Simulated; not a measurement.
# TiO: properties at the relaxed cell, part 2 of 4

Aim: for TiO, see how the gap depends on the functional.

DFT PBE, scalar-relativistic, plane waves, PAW. The steps go on from the part before. Steps at another level of theory say so in their titles or inputs.

## Step 3: Level of theory: PBE+U

Input file input.yaml:

```yaml
crystal:
  lattice:
    - [5.0176385912, 0.0, 0.0]
    - [-2.5088192956, 4.345402487, 0.0]
    - [0.0, 0.0, 2.8742045076]
  atoms:
    - { symbol: Ti, position: [0.6666666667, 0.3333333333, 0.5], spin: 1.0 }
    - { symbol: Ti, position: [0.3333333333, 0.6666666667, 0.5], spin: 1.0 }
    - { symbol: Ti, position: [0.0, 0.0, 0.0], spin: 1.0 }
    - { symbol: O, position: [0.6065794388, 0.6065794388, 0.0] }
    - { symbol: O, position: [0.3934205612, 0.0, 0.0] }
    - { symbol: O, position: [0.0, 0.3934205612, 0.0] }
basis:
  ecutwfc: 420
kpoints:
  mp_grid: { grid: [12, 12, 12] }
  band_path:
    path:
      - [[0.0, 0.0, 0.0], [0.5, 0.0, 0.0], [0.33333333, 0.33333333, 0.0], [0.0, 0.0, 0.0], [0.0, 0.0, 0.5], [0.5, 0.0, 0.5], [0.33333333, 0.33333333, 0.5], [0.0, 0.0, 0.5]]
      - [[0.5, 0.0, 0.5], [0.5, 0.0, 0.0]]
      - [[0.33333333, 0.33333333, 0.5], [0.33333333, 0.33333333, 0.0]]
    npoints: 14
hamiltonian:
  xc: pbe
  hubbard: { sites: [{ species: Ti, l: d, u_eff: 4.0 }] }
scf:
  occupations: { method: gaussian, width: 0.1 }
  n_extra_bands: 15
output:
  forces: true
  stress: true
  eigenvalues: true
  populations: true
  dos: { projected: true, de: 0.02, nscf_kmesh: { grid: [18, 18, 18] } }
  bader: true
  write_density: true
  write_potential: true
  elf: true
  volumetric_format: npy
magnetization:
  spin_polarized: true
```

Started as:

```
dft run input.yaml --threads 1 --pin off --max-ram 2560MiB --backend cpu --events-out ev --progress --plain --runs-dir out
```

Standard output:

```text
Warning: RAYON_NUM_THREADS=1 ignored (pool sized by the plan → 1); use --threads N
Ti: projections on atomic orbitals take those of the free atom [Ne] 3s2 3p6 3d2 4s2, of charge +0.00 (hamiltonian.pseudopotentials.projection_atoms); the dataset's partial waves leave at most 4.1e-7 of an orbital's norm unspanned inside its sphere
O: projections on atomic orbitals take those of the free atom [He] 2s2 2p4, of charge +0.00 (hamiltonian.pseudopotentials.projection_atoms); the dataset's partial waves leave at most 1.9e-8 of an orbital's norm unspanned inside its sphere
scf.n_extra_bands = 15 over 27 filled bands (N_el = 54.0): the run solves 42 bands
Engine: dft, x86_64-unknown-linux-gnu
Pseudopotentials: kind: paw
Pseudopotential: Ti, paw, valence charge 12, recommended cutoff 420 eV (normal), Ti.paw
Pseudopotential: O, paw, valence charge 6, recommended cutoff 420 eV (normal), O.paw
Functional definition: PBE
  parameter kappa = 0.804
  parameter beta = 0.06672455060314922
  exchange = pbe_x(kappa = kappa, mu = beta*pi^2/3)
  correlation = pbe_c(beta = beta)
Crystal: 6 atoms, lattice volume = 62.668 Å³
Basis set: ecut = 420 eV, 1263 PW (Γ), exchange–correlation on 72×72×40 points (8 copies of the dense FFT grid, shifted against one another)
Bands: 42, of which v1, the nominal top of the filled ones, is band 27 counted from 1 (26 counted from 0)
Symmetry: 12 space group operations
Space group: P-62m (ITA 189), of the structure as read, at distance tolerance 4.0e-5 Å
Magnetic group: BNS 189.221 (UNI 1451), of the structure as read, at distance tolerance 4.0e-5 Å
k-points: 133 of 1728 (time reversal used)
Non-local potential: Ti, projectors of the file, l = 0: 3, l = 1: 2, l = 2: 3, l = 3: 1
Non-local potential: O, projectors of the file, l = 0: 2, l = 1: 2, l = 2: 1
PAW form: soft (Blöchl's): semilocal exchange-correlation on the pseudo side does not see the compensation charge
PAW one-centre angular grid: Ti, 590 points (default); XC on 64 Gauss nodes
PAW one-centre angular grid: O, 110 points (default); XC on 64 Gauss nodes
Initial density: superposition of atomic densities (chi_scale 0.1, normalization cell, long waves kept (reshape's long-wave potential 0.02 eV rms))
Starting moments: Σ|m| = 3 μB on 3 of 6 sites
Initial wavefunctions: pseudopotential atomic-orbital guess
Functional: x = pbe(κ = 0.804, μ = 0.2195149727645171), c = pbe(β = 0.06672455060314922)
SCF iter   1: F=—  HF=-9196.762478 eV  |F-HF|=—  |Δ(HF+E_count)|=         —  Δρ=6.18e-2 (↑6.18e-2 ↓5.67e-2)  dr2=9.49e0  dr2_m=8.36e-1  M=1.201 μB ∫|m|=1.687 μB  β_m=0.30  ethr=3.10e-3  ⟨swp⟩=5.5  Hψ=38531  notcnv=0
preconditioner: auto → Kerker (q_TF=auto, 2.661 Å⁻¹)  [metal: Δε(μ)=0.002 eV  Ē_g=11.104 eV  σ=0.100 eV  W_gap=0.01  n_scr=26 (ndim 8)  ℏωp=25.7 eV  f_vac=0.000  D(μ)=5.02/eV (n_scr^D=56)]
spin=Collinear: Kerker preconditioning applied to the charge; magnetization (m = ρ↑ − ρ↓) channel mixes plain (no charge-response kernel on spin).
SCF iter   2: F=—  HF=-9196.732328 eV  |F-HF|=—  |Δ(HF+E_count)|=   3.01e-2  Δρ=4.01e-2 (↑3.63e-2 ↓4.01e-2)  dr2=7.36e-1  dr2_m=6.08e-1  M=0.827 μB ∫|m|=1.225 μB  β_m=0.30  ethr=3.10e-3  ⟨swp⟩=2.0  Hψ=15633  notcnv=0  defer=1814
SCF iter   3: F=—  HF=-9197.092391 eV  |F-HF|=—  |Δ(HF+E_count)|=   3.60e-1  Δρ=3.16e-2 (↑2.95e-2 ↓3.16e-2)  dr2=4.45e-1  dr2_m=4.22e-1  M=0.607 μB ∫|m|=0.956 μB  β_m=0.30  ethr=1.36e-3  ⟨swp⟩=2.1  Hψ=12992  notcnv=0  defer=1857
SCF iter   4: F=—  HF=-9197.330903 eV  |F-HF|=—  |Δ(HF+E_count)|=   2.39e-1  Δρ=2.50e-2 (↑2.50e-2 ↓2.25e-2)  dr2=9.75e-2  dr2_m=3.07e-1  M=0.387 μB ∫|m|=0.709 μB  β_m=0.30  ethr=8.24e-4  ⟨swp⟩=2.5  Hψ=15750  notcnv=0  defer=1857
SCF iter   5: F=—  HF=-9197.474392 eV  |F-HF|=—  |Δ(HF+E_count)|=   1.43e-1  Δρ=1.90e-2 (↑1.90e-2 ↓1.90e-2)  dr2=5.81e-2  dr2_m=1.99e-1  M=0.278 μB ∫|m|=0.562 μB  β_m=0.30  ethr=1.81e-4  ⟨swp⟩=2.6  Hψ=17622  notcnv=0  defer=1945
SCF iter   6: F=—  HF=-9197.578728 eV  |F-HF|=—  |Δ(HF+E_count)|=   1.04e-1  Δρ=1.52e-2 (↑1.51e-2 ↓1.52e-2)  dr2=2.29e-2  dr2_m=1.28e-1  M=0.203 μB ∫|m|=0.447 μB  β_m=0.30  ethr=1.08e-4  ⟨swp⟩=1.9  Hψ=13035  notcnv=0  defer=1924
SCF iter   7: F=—  HF=-9197.653261 eV  |F-HF|=—  |Δ(HF+E_count)|=   7.45e-2  Δρ=1.30e-2 (↑1.30e-2 ↓1.25e-2)  dr2=1.13e-1  dr2_m=7.94e-2  M=0.155 μB ∫|m|=0.369 μB  β_m=0.30  ethr=4.24e-5  ⟨swp⟩=2.4  Hψ=16694  notcnv=0  defer=1912
Mixer restart at iter 7: flushing history
spin-set hold released at iteration 7 (site moments contracting): the magnetisation degrees of freedom join the quasi-Newton model from the next iteration; the mixer history was flushed
SCF iter   8: F=—  HF=-9197.680994 eV  |F-HF|=—  |Δ(HF+E_count)|=   2.77e-2  Δρ=9.39e-3 (↑9.27e-3 ↓9.39e-3)  dr2=4.80e-4  dr2_m=4.98e-2  M=0.123 μB ∫|m|=0.301 μB  β_m=0.53  ethr=4.24e-5  ⟨swp⟩=2.1  Hψ=15699  notcnv=0  defer=1885
SCF iter   9: F=—  HF=-9197.725628 eV  |F-HF|=—  |Δ(HF+E_count)|=   4.46e-2  Δρ=5.78e-3 (↑5.44e-3 ↓5.78e-3)  dr2=1.43e-3  dr2_m=1.76e-2  M=0.080 μB ∫|m|=0.205 μB  β_m=0.76  ethr=8.88e-7  ⟨swp⟩=2.4  Hψ=18132  notcnv=0  defer=1873
[... 13 lines left out ...]
SCF 1 converged in 22 iterations: F = -9197.752142 eV  dr2 = 5.12e-8
Following the negative reading down, search 1: the free energy F (with its fill's electron-count term) along its direction. At the converged state itself: F - F(close) = +3.638e-12 eV
  point 1 (+, 4.0e-4 eV away): F - F(close) = -4.296e-5 eV
  point 2 (+, 1.6e-3 eV away): F - F(close) = -1.682e-4 eV
  point 3 (+, 6.4e-3 eV away): F - F(close) = -6.575e-4 eV
  point 4 (+, 2.6e-2 eV away): F - F(close) = -2.494e-3 eV
  point 5 (+, 1.0e-1 eV away): F - F(close) = -8.578e-3 eV
  point 6 (+, 4.1e-1 eV away): F - F(close) = -2.287e-2 eV
  point 7 (+, 1.6e0 eV away): F - F(close) = +8.565e-3 eV
  point 8 (-, 2.6e-2 eV away): F - F(close) = -2.478e-3 eV
  point 9 (-, 1.0e-1 eV away): F - F(close) = -8.638e-3 eV
  point 10 (-, 4.1e-1 eV away): F - F(close) = -2.389e-2 eV
  point 11 (-, 1.6e0 eV away): F - F(close) = -5.246e-4 eV
Initial density: handed on by an earlier stage of this run
Starting moments: Σ|m| = 3 μB on 3 of 6 sites; this step starts from the density that it was given
Initial wavefunctions: those handed on with the density
[... 2 lines left out ...]
preconditioner: auto → Kerker (q_TF=auto, 2.661 Å⁻¹)  [metal: Δε(μ)=0.018 eV  Ē_g=11.547 eV  σ=0.100 eV  W_gap=0.10  n_scr=26 (ndim 8)  ℏωp=25.7 eV  f_vac=0.000  D(μ)=0.36/eV (n_scr^D=0)]
spin=Collinear: Kerker preconditioning applied to the charge; magnetization (m = ρ↑ − ρ↓) channel mixes plain (no charge-response kernel on spin).
[... 10 lines left out ...]
SCF iter  12: F=—  HF=-9197.798754 eV  |F-HF|=—  |Δ(HF+E_count)|=   3.70e-6  Δρ=6.12e-5 (↑6.12e-5 ↓3.39e-5)  dr2=5.60e-6  dr2_m=5.54e-7  M=0.117 μB ∫|m|=1.874 μB  β_m=0.98  ethr=4.95e-9  ⟨swp⟩=2.5  Hψ=17077  notcnv=0  defer=205
SCF iter  13: F=—  HF=-9197.798762 eV  |F-HF|=—  |Δ(HF+E_count)|=   8.48e-6  Δρ=1.72e-5 (↑1.72e-5 ↓6.82e-6)  dr2=2.41e-7  dr2_m=5.61e-8  M=0.118 μB ∫|m|=1.888 μB  β_m=0.99  ethr=4.95e-9  ⟨swp⟩=2.2  Hψ=16580  notcnv=0  defer=192
iter 14 did not close the SCF: its close was put off for a magnetic moment that had not settled (scf_convergence_deferred on its scf_iter line)
SCF iter  14: F=-9197.798763 eV  HF=-9197.798763 eV  |F-HF|=2.38e-8  |Δ(HF+E_count)|=   2.77e-7  Δρ=9.35e-6 (↑9.35e-6 ↓5.81e-6)  dr2=6.91e-8  dr2_m=2.28e-8  M=0.118 μB ∫|m|=1.884 μB  β_m=0.99  ethr=1.85e-10  ⟨swp⟩=11.3  Hψ=63542  notcnv=0
iter 15 did not close the SCF: its close was put off for a magnetic moment that had not settled (scf_convergence_deferred on its scf_iter line)
SCF iter  15: F=-9197.798763 eV  HF=-9197.798763 eV  |F-HF|=5.33e-8  |Δ(HF+E_count)|=   3.20e-7  Δρ=5.24e-6 (↑5.24e-6 ↓4.03e-6)  dr2=7.16e-8  dr2_m=3.52e-9  M=0.118 μB ∫|m|=1.884 μB  β_m=1.00  ethr=1.28e-10  ⟨swp⟩=5.4  Hψ=51484  notcnv=0
SCF iter  16: F=-9197.798763 eV  HF=-9197.798763 eV  |F-HF|=4.94e-9  |Δ(HF+E_count)|=   5.26e-8  Δρ=1.71e-6 (↑1.58e-6 ↓1.71e-6)  dr2=6.21e-9  dr2_m=2.22e-10  M=0.118 μB ∫|m|=1.885 μB  ethr=1.28e-10  ⟨swp⟩=5.6  Hψ=54022  notcnv=0
SCF 2 converged in 16 iterations: F = -9197.798763 eV  dr2 = 6.21e-9
The result is that of the SCF that stage 1 started: 0.047 eV lower in free energy than the state whose close was followed first; 22 iterations were spent on what was left
Symmetry: 4 space group operations
k-points: 301 of 1728 (time reversal used)
Initial density: read from a saved state, or passed on in memory by an earlier SCF of this step, an earlier step, the calling program or the single point that the run made first
SCF iter   1: F=—  HF=-9197.596571 eV  |F-HF|=—  |Δ(HF+E_count)|=         —  Δρ=2.61e-2 (↑1.64e-3 ↓2.61e-2)  dr2=2.67e-1  dr2_m=9.89e-2  M=0.019 μB ∫|m|=2.020 μB  β_m=0.30  ethr=1.85e-6  ⟨swp⟩=1.0  Hψ=154132  notcnv=0
preconditioner: auto → Kerker (q_TF=auto, 2.661 Å⁻¹)  [metal: Δε(μ)=0.005 eV  Ē_g=11.620 eV  σ=0.100 eV  W_gap=0.03  n_scr=26 (ndim 8)  ℏωp=25.7 eV  f_vac=0.000  D(μ)=1.27/eV (n_scr^D=6)]
spin=Collinear: Kerker preconditioning applied to the charge; magnetization (m = ρ↑ − ρ↓) channel mixes plain (no charge-response kernel on spin).
SCF iter   2: F=—  HF=-9197.604961 eV  |F-HF|=—  |Δ(HF+E_count)|=   8.39e-3  Δρ=1.77e-2 (↑2.33e-3 ↓1.77e-2)  dr2=7.97e-2  dr2_m=4.96e-2  M=0.022 μB ∫|m|=2.011 μB  β_m=0.55  ethr=1.85e-6  ⟨swp⟩=1.0  Hψ=89871  notcnv=0
SCF iter   3: F=—  HF=-9197.637420 eV  |F-HF|=—  |Δ(HF+E_count)|=   3.25e-2  Δρ=6.23e-3 (↑1.66e-3 ↓6.23e-3)  dr2=2.51e-2  dr2_m=5.44e-3  M=0.022 μB ∫|m|=2.016 μB  β_m=0.58  ethr=1.85e-6  ⟨swp⟩=1.0  Hψ=73376  notcnv=0
WARN: the starting moments were not kept: 1 of 3 ended reversed and 2 kept their direction, counting a site from 0.1 of the cell's largest site moment. The largest reversed, site 2 (counted from 0, in the order of the report's site_moments_mub), started with +1.0 μB and closes at -4.8e-1 μB in its sphere. The net magnetisation is 1.1e-1 μB in size, at most 0.1 of the 3 μB that the starting moments add up to as vectors. The SCF closed on another magnetic arrangement than the starting moments describe; that does not show which of the two is lower. This SCF took its magnetisation from the state that an earlier stage of the run handed on, and the starting moments (crystal.atoms[].spin, magnetization.per_species, magnetization.initial_magnetization, or on a non-collinear deck that types none of these the spinor_matrix: blocks that start its atoms; where the total moment is fixed, keep their sum and leave initial_magnetization as it is) reach it only through that state. Under a hybrid functional, moments that its semilocal warm-up loses can be held through it (magnetization.spin_locking: {lock_spins: true, release_at_the_exchange_loop: true}, refused in a deck that types no crystal.atoms[].spin or magnetization.per_species, and beside md: or magnetic_configurations:, beside output.atomic_orbital_hamiltonian at one k-point under exchange of full range, and beside output.current_voltage). To try another start, change the starting moments or, where the run itself opened from a saved state (the deck's checkpoint.read, a session's seed or a resume), run it without that state.
WARN: an SCF from ferrimagnetic starting moments (-1.00, 1.00, -1.00, 0.00, 0.00, 0.00 Bohr magnetons, atom by atom) was not made, by what the run has read of turns of its moments that order reads lower: the deck asks for what bars it, or types moments that do (magnetization.spin_polarized, in the input reference, names some of the keys), or the run goes by scf.lower_state_search: light, the default, which as a rule tries one only behind a close that has lost an order of both signs, or on which an open d or half-filled 4f shell of a PAW file has lost a moment that was set nearer to Hund's than to what is left; or, under a Hubbard U, one that names an f shell that the input leaves bare beside given moments, or a larger moment for a shell of low spin that is given one. standard, with a start from the atoms, tries one behind each close (in a relaxation, ahead of its steps or at their end). To set out from that order, type those moments (crystal.atoms[].spin; where shells were raised to Hund's moment, beside crystal.symmetry.detect: false) under scf.lower_state_search: light. The bands of the close that named these starting moments, or of the one ahead of a search that led to it (under cold or Methfessel-Paxton smearing those of the Gaussian ahead of it) read a cost of -19.86 meV for the turn to them, carried on from a small turn (-19.86 by the pairs of d shells alone)
WARN: the run was ended behind the SCF: a stop ahead of an NSCF pass. The result of record stands; what else was asked for is given out only as far as it was finished by then, or is formed of that. The run will not end as completed
SCF converged after 16 iterations
Magnetization: 0.1177 μB (27.0588 up, 26.9412 down)
Absolute magnetization: 1.8854 μB (∫|ρ↑−ρ↓|, with the PAW one-centre terms)
Spin contamination: 0.6387 ħ² per cell (⟨S²⟩ above its minimum at these occupations)
Per-site moments (μB) at R_I (Å): [(0.3679587009505538, 0.8701019961663639), (0.36795870095055366, 0.8701019961663636), (-0.4777182903775262, 0.8142924035611716), (-0.0022639982783941534, 0.8142924035611716), (-0.0022639982783940736, 0.8142924035611717), (-0.0022639982783942084, 0.8142924035611716)]
Free energy (F): -9197.798763 eV
Harris-Foulkes:  -9197.798763 eV  (|F-HF|=4.94e-9)
Internal energy: -9197.796159 eV  (E = F + TS)
E sigma→0 (E₀):  -9197.797461 eV
Entropy (-TS):   -0.002604 eV (-0.434 meV/atom)
Fermi energy:    16.117999 eV
--- Per-component energies (eV) ---
  E_band       = -368.552273
  E_kinetic    = 1353.970011
  E_local      = -3034.950046  (includes V_loc(G=0)·N_el)
  E_nonlocal   = 165.797288
  E_hartree    = 1207.373354
  E_xc         = -518.445447
  E_vxc        = -654.882569  (∫ρ·V_xc dr)
  E_hubbard    = 10.600673  (on-site DFT+U / exact-exchange correction)
  E_vhub       = 5.085121  (the Hubbard potential's part of the band-sum identity)
  E_paw        = -3616.794054  (= ΣΔE_a)
  E_vpaw       = -618.327863  (= ΣTr[D̂ρ^β])
  E_aug_tail   = 0.007714  (compensation charges beyond the density's cutoff)
  E_ewald      = -4765.355653
  E_smearing   = -0.002604  (= −TS)
  E_closure    = -0.000000  (closes the sum)
  Σ components = -9197.798763   (vs F -9197.798763, Δ=0.00e0)
--- Forces (eV/Å), atoms counted from 1 ---
  atom   1  Ti    -0.00000000     0.00000000     0.00000000
  atom   2  Ti     0.00000000    -0.00000000     0.00000000
  atom   3  Ti    -0.00000000     0.00000000     0.00000000
  atom   4  O     -0.02180293    -0.03776378     0.00000000
  atom   5  O      0.04360586     0.00000000     0.00000000
  atom   6  O     -0.02180293     0.03776378     0.00000000
  max |Σ_I F_I| component: 6.25e-17 eV/Å
--- Stress (GPa, compression-positive) ---
        9.783175      -0.000000       0.000000
        0.000000       9.783175       0.000000
        0.000000       0.000000       9.806183
  P = ⅓ Tr σ = 9.7908 GPa (97.908 kbar)
--- Band table (eV; the first three rows and the last of 266) ---
  k-point 0 ↑: bands = ["-42.9052", "-42.8371", "-41.8811", "-19.3496", "-19.3496", "-19.0522", "-19.0522", "-18.9724", "-18.8934", "-18.4106", "-18.4106", "-17.5243", "-5.8488", "-4.2821", "-4.2821", "6.7216", "8.5759", "8.5759", "9.4458", "9.8210", "9.8210", "10.4545", "10.4545", "10.6889", "12.2748", "14.8342", "15.6776", "15.6776", "15.9651", "16.9269", "16.9269", "17.4872", "17.4872", "17.9448", "19.0603", "19.0603", "19.1614", "19.1614", "20.2728", "20.2728", "24.1323", "24.1323"]
  k-point 1 ↑: bands = ["-42.9014", "-42.8332", "-41.8786", "-19.3417", "-19.3417", "-19.0466", "-19.0466", "-19.0123", "-18.9247", "-18.4094", "-18.4094", "-17.5501", "-5.7789", "-4.2856", "-4.2856", "6.8509", "8.5572", "8.5572", "9.4801", "9.7253", "9.7253", "10.2624", "10.4409", "10.4409", "12.6727", "15.0186", "15.6342", "15.6342", "16.0056", "16.9461", "16.9461", "17.6396", "17.6396", "18.0700", "18.8237", "18.8237", "19.2640", "19.2640", "20.1717", "20.1717", "24.2230", "24.2230"]
  k-point 2 ↑: bands = ["-42.8912", "-42.8227", "-41.8714", "-19.3204", "-19.3204", "-19.1198", "-19.0313", "-19.0313", "-19.0094", "-18.4064", "-18.4064", "-17.6204", "-5.5861", "-4.2964", "-4.2964", "7.2105", "8.4917", "8.4917", "9.2180", "9.4888", "9.4888", "9.8474", "10.4117", "10.4117", "13.3857", "15.5242", "15.5242", "15.5665", "16.1188", "17.0205", "17.0205", "17.9367", "17.9367", "18.4079", "18.5328", "18.5328", "19.2871", "19.2871", "19.9307", "19.9307", "24.4251", "24.4251"]
  k-point 132 ↓: bands = ["-42.4626", "-42.3734", "-42.3734", "-19.0069", "-19.0069", "-18.9617", "-18.7639", "-18.7639", "-18.7445", "-18.7445", "-18.6819", "-18.5975", "-4.5575", "-4.4201", "-4.4201", "7.8360", "7.8360", "8.4008", "8.4008", "8.5159", "8.7153", "9.6052", "10.5611", "10.5611", "14.5074", "14.5074", "14.9789", "17.6456", "17.6456", "18.0155", "18.0155", "18.1021", "18.3406", "18.8457", "18.8457", "19.2714", "19.7035", "19.7035", "20.0791", "20.2706", "23.9042", "23.9042"]
Occupation matrices written to <dir>
--- Löwdin populations: 6 sites ---
  site symbol       q [e]    m [muB]
     0     Ti     11.0987     0.5023
     1     Ti     11.0987     0.5023
     2     Ti     11.2969    -0.8635
     3      O      6.7269     0.0003
     4      O      6.7269     0.0003
     5      O      6.7269     0.0003
  spilling = 0.006016 (of n_electrons = 54.000000)
--- Bader charges: 6 sites ---
  site symbol  charge [e]  shift [e]    m [muB]
     0     Ti      1.5444     0.0001     0.4507
     1     Ti      1.5444     0.0001     0.4507
     2     Ti      1.1418     0.0016    -0.7869
     3      O     -1.4102     0.0006     0.0010
     4      O     -1.4102     0.0006     0.0010
     5      O     -1.4102     0.0006     0.0010
  estimated error of the sums over rays = 7.8e-4 e
Error: SIGTERM received: cancelled by the caller ahead of an NSCF pass, in an analysis behind the self-consistent cycle: that cycle's result was reported, and what else the deck asks for behind it is given out only as far as it was finished by then, or is formed of that: a resume of the run directory makes the rest
Name the folder of runs with --runs-dir
```

Run time: 9.7 min. Hardware: 1 thread of Intel Xeon Platinum 8488C (Sapphire Rapids), shared host.

The SCF converged, but the job hit its time limit in the analysis after it, so its record is incomplete and it isn't used below.

[end of part 2 of 4]
